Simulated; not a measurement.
Geometry optimisation, DFT LDA, scalar-relativistic, plane waves, PAW.

The input (input.yaml):

```yaml
crystal:
  lattice:
    - [7.665038, 0.0, 0.0]
    - [-3.832519, 9.52322, 0.0]
    - [0.0, 0.0, 18.658368]
  atoms:
    - { symbol: Si, position: [0.0, 0.0, 0.0535953] }
    - { symbol: Si, position: [0.685734, 0.8714681, 0.1946231] }
    - { symbol: S, position: [0.9748654, 0.9725308, 0.1668312] }
    - { symbol: S, position: [0.5833133, 0.6894267, 0.1283964] }
    - { symbol: S, position: [0.501358, 0.979916, 0.1754057] }
    - { symbol: S, position: [0.1024207, 0.6820414, 0.1198219] }
    - { symbol: Si, position: [0.2904894, 0.5809787, 0.1476138] }
    - { symbol: Si, position: [0.3952447, 0.2904894, 0.1006045] }
    - { symbol: S, position: [0.684376, 0.3915521, 0.0728127] }
    - { symbol: S, position: [0.8738027, 0.2704054, 0.222415] }
    - { symbol: S, position: [0.2108687, 0.3989373, 0.0813871] }
    - { symbol: S, position: [0.3929101, 0.2630201, 0.2138405] }
    - { symbol: Si, position: [0.5809787, 0.1619574, 0.2416324] }
    - { symbol: Si, position: [0.2667128, 0.0334255, 0.3826603] }
    - { symbol: S, position: [0.5558441, 0.1344882, 0.3548684] }
    - { symbol: S, position: [0.1642921, 0.8513841, 0.3164336] }
    - { symbol: S, position: [0.0823367, 0.1418735, 0.3634429] }
    - { symbol: S, position: [0.6833994, 0.8439989, 0.3078591] }
    - { symbol: Si, position: [0.8714681, 0.7429362, 0.335651] }
    - { symbol: Si, position: [0.9762234, 0.4524468, 0.2886417] }
    - { symbol: S, position: [0.2653547, 0.5535095, 0.2608498] }
    - { symbol: S, position: [0.4547814, 0.4323628, 0.4104522] }
    - { symbol: S, position: [0.7918474, 0.5608948, 0.2694243] }
    - { symbol: S, position: [0.9738888, 0.4249776, 0.4018777] }
    - { symbol: Ni, position: [0.8925274, 0.6308073, 0.446897], spin: 1.0 }
magnetization:
  spin_polarized: true
basis:
  ecutwfc: 420.0
kpoints:
  mp_grid: { grid: [2, 2, 1] }
hamiltonian:
  xc: lda
scf:
  occupations: { method: fermi_dirac, width: 0.02 }
  lower_state_search: "off"
relax:
  f_tol: 0.03
  max_steps: 60
  adjacent_minimum: "off"
  constraints: [{ sites: [0, 3, 5, 7, 8, 10] }]
```

Run as:

```bash
$ dft run input.yaml --threads 4 --pin off --max-ram 10240MiB --backend cpu --events-out ev --progress --plain --runs-dir out
```

**Question.** Where does it end, and by what steps?

**Answer.** It converged. No Hubbard correction was used and the magnetic state wasn't searched. Limits of this set-up: coarse k mesh, thin slab, slab without dipole correction. After 35 steps the energy has fallen by 8.333 eV; S22 moved furthest, 4.65 Å. Joined: Si14–S22 (3.84 → 2.25 Å), S16–Ni25 (3.45 → 2.23 Å), Si19–S22 (3.84 → 2.22 Å), Si20–Ni25 (3.66 → 2.43 Å), S21–Ni25 (4.75 → 2.20 Å), S22–Ni25 (3.28 → 2.17 Å).

```json
{"step": "0", "energy less start (eV)": "0.0000", "largest force component (eV/Å)": "2.246", "accepted": "yes"}
{"step": "2", "energy less start (eV)": "-2.5694", "largest force component (eV/Å)": "1.404", "accepted": "yes"}
{"step": "4", "energy less start (eV)": "-4.7586", "largest force component (eV/Å)": "2.091", "accepted": "yes"}
{"step": "6", "energy less start (eV)": "-5.5674", "largest force component (eV/Å)": "0.734", "accepted": "yes"}
{"step": "8", "energy less start (eV)": "-5.9105", "largest force component (eV/Å)": "0.490", "accepted": "yes"}
{"step": "10", "energy less start (eV)": "-6.2097", "largest force component (eV/Å)": "0.481", "accepted": "yes"}
{"step": "12", "energy less start (eV)": "-6.4014", "largest force component (eV/Å)": "0.232", "accepted": "yes"}
{"step": "14", "energy less start (eV)": "-6.5729", "largest force component (eV/Å)": "0.326", "accepted": "yes"}
{"step": "16", "energy less start (eV)": "-6.8464", "largest force component (eV/Å)": "0.474", "accepted": "yes"}
{"step": "18", "energy less start (eV)": "-7.0522", "largest force component (eV/Å)": "0.507", "accepted": "yes"}
{"step": "20", "energy less start (eV)": "-7.2051", "largest force component (eV/Å)": "0.182", "accepted": "yes"}
{"step": "22", "energy less start (eV)": "-7.3308", "largest force component (eV/Å)": "0.261", "accepted": "yes"}
{"step": "24", "energy less start (eV)": "-7.5219", "largest force component (eV/Å)": "0.330", "accepted": "yes"}
{"step": "26", "energy less start (eV)": "-7.6943", "largest force component (eV/Å)": "0.276", "accepted": "yes"}
{"step": "28", "energy less start (eV)": "-7.7559", "largest force component (eV/Å)": "0.171", "accepted": "yes"}
{"step": "30", "energy less start (eV)": "-8.0502", "largest force component (eV/Å)": "0.518", "accepted": "yes"}
{"step": "32", "energy less start (eV)": "-8.2587", "largest force component (eV/Å)": "0.904", "accepted": "no"}
{"step": "34", "energy less start (eV)": "-8.3322", "largest force component (eV/Å)": "0.049", "accepted": "yes"}
{"step": "35", "energy less start (eV)": "-8.3328", "largest force component (eV/Å)": "0.020", "accepted": "yes"}
```

```xyz
25
Lattice="7.6650 0.0000 0.0000 -3.8325 9.5232 0.0000 0.0000 0.0000 18.6584" Properties=species:S:1:pos:R:3
Si 0.000 0.000 1.000
Si 1.777 8.282 3.585
S 3.504 9.555 3.016
S 1.829 6.566 2.396
S 0.063 9.384 3.075
S -1.829 6.495 2.236
Si -0.104 5.593 2.731
Si 1.916 2.766 1.877
S 3.745 3.729 1.359
S 5.551 2.374 4.445
S 0.087 3.799 1.519
S 1.793 2.217 3.979
Si 3.673 1.396 4.559
Si 1.486 -0.111 6.410
S 3.501 0.652 6.544
S -2.120 7.978 4.670
S 0.024 1.208 6.661
S 2.025 7.985 5.672
Si 3.929 6.975 5.688
Si 5.549 4.221 5.500
S -0.171 5.095 4.874
S 5.024 7.494 7.553
S 3.593 5.007 5.037
S 6.127 4.665 7.441
Ni 6.282 6.448 6.123
```

Time of the run: 11 min on 4 threads of INTEL(R) XEON(R) PLATINUM 8581C CPU @ 2.30GHz (Emerald Rapids) (shared host), peak memory 4.2 GiB.
